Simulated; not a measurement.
**Y2SiSe: from a guess to a relaxed structure**

Aim: relax a trial structure of Y2SiSe and see where it ends.

Computed with an electronic-structure code (DFT PBE, scalar-relativistic, plane waves, PAW, unless a step's input says otherwise).

**1. The system as given**

The structure is trigonal, space group P-3m1 (No. 164). The conventional cell has a = 3.756 Å, b = 3.756 Å, c = 6.688 Å, α = 90.00°, β = 90.00°, γ = 120.00°. Y (site symmetry 3m) has 3 Se at 2.73 Å and 3 Si at 2.74 Å in its first shell of neighbours. Around Si (site symmetry -3m) lie 6 Y at 2.74 Å. Se (site symmetry -3m) has 6 Y at 2.73 Å in its first shell of neighbours.

As a file:

```cif
data_structure
_symmetry_space_group_name_H-M 'P-3m1'
_symmetry_Int_Tables_number 164
_cell_length_a 3.7556
_cell_length_b 3.7556
_cell_length_c 6.6879
_cell_angle_alpha 90.000
_cell_angle_beta 90.000
_cell_angle_gamma 120.000
_cell_volume 81.69
loop_
_atom_site_label
_atom_site_type_symbol
_atom_site_symmetry_multiplicity
_atom_site_Wyckoff_symbol
_atom_site_fract_x
_atom_site_fract_y
_atom_site_fract_z
_atom_site_occupancy
Y1 Y 2 d 0.33333 0.66667 0.24830 1
Si1 Si 1 b 0.00000 0.00000 0.50000 1
Se1 Se 1 a 0.00000 0.00000 0.00000 1
```

Recipe of the guess: species swapped into a database cell of LiHfSe2 (P-3m1, No. 164), with Si on the Li sites, Se on the Hf sites and Y on the Se sites. The dimensions are guesses.

**2. The guess as it stands, on a coarse mesh**

Contents of input.yaml:

```yaml
crystal:
  lattice:
    - [3.75556628, 0.0, 0.0]
    - [-1.87778314, 3.25241581, 0.0]
    - [0.0, 0.0, 6.68787123]
  atoms:
    - { symbol: "Y", position: [0.33333333, 0.66666667, 0.24830338] }
    - { symbol: "Y", position: [0.66666667, 0.33333333, 0.75169662] }
    - { symbol: Si, position: [0.0, 0.0, 0.5] }
    - { symbol: Se, position: [0.0, 0.0, 0.0] }
basis:
  ecutwfc: 420
kpoints:
  mp_grid: { grid: [6, 6, 4] }
hamiltonian:
  xc: pbe
scf:
  occupations: { method: gaussian, width: 0.1 }
  lower_state_search: "off"
output:
  forces: true
  stress: true
  eigenvalues: true
```

On the command line:

```sh
> dft run input.yaml --threads 1 --pin off --max-ram 2560MiB --backend cpu --events-out ev --progress --plain --runs-dir out
```

Output, shortened:

```text
Warning: RAYON_NUM_THREADS=1 ignored (pool sized by the plan → 1); use --threads N
[...]
Pseudopotentials: kind: paw
Pseudopotential: Y, paw, valence charge 11, recommended cutoff 420 eV (normal), Y.paw
Pseudopotential: Si, paw, valence charge 4, recommended cutoff 420 eV (normal), Si.paw
Pseudopotential: Se, paw, valence charge 16, recommended cutoff 420 eV (normal), Se.paw
Functional definition: PBE
[...]
Crystal: 4 atoms, lattice volume = 81.690 Å³
Basis set: ecut = 420 eV, 1607 PW (Γ), exchange–correlation on 54×54×90 points (8 copies of the dense FFT grid, shifted against one another)
Bands: 26, of which v1, the nominal top of the filled ones, is band 21 counted from 1 (20 counted from 0)
Symmetry: 12 space group operations
[...]
SCF converged after 8 iterations
Free energy (F): -13805.842079 eV
[...]
E sigma→0 (E₀):  -13805.834331 eV
Entropy (-TS):   -0.015495 eV (-3.874 meV/atom)
Fermi energy:    12.585745 eV
[...]
--- Forces (eV/Å), atoms counted from 1 ---
  atom   1  Y      0.00000000     0.00000000     1.10672574
  atom   2  Y      0.00000000    -0.00000000    -1.10672574
  atom   3  Si     0.00000000    -0.00000000     0.00000000
  atom   4  Se    -0.00000000    -0.00000000     0.00000000
[...]
--- Stress (GPa, compression-positive) ---
       19.099214       0.000000       0.000000
        0.000000      19.099214      -0.000000
        0.000000      -0.000000      17.122872
  P = ⅓ Tr σ = 18.4404 GPa (184.404 kbar)
--- Band table (eV; the first three rows and the last of 24) ---
[... band rows left out ...]
[...]
```

Run time: 3.3 s. Hardware: 1 thread of Intel Xeon Platinum 8375C at 2.90GHz (Ice Lake), shared host; peak memory 0.41 GiB.

From the probe: pressure 18.4 GPa, largest force 1.11 eV/Å, gap on this mesh none (metal). A cheap, loose relaxation comes first.

(Part 1 of 3 ends here.)
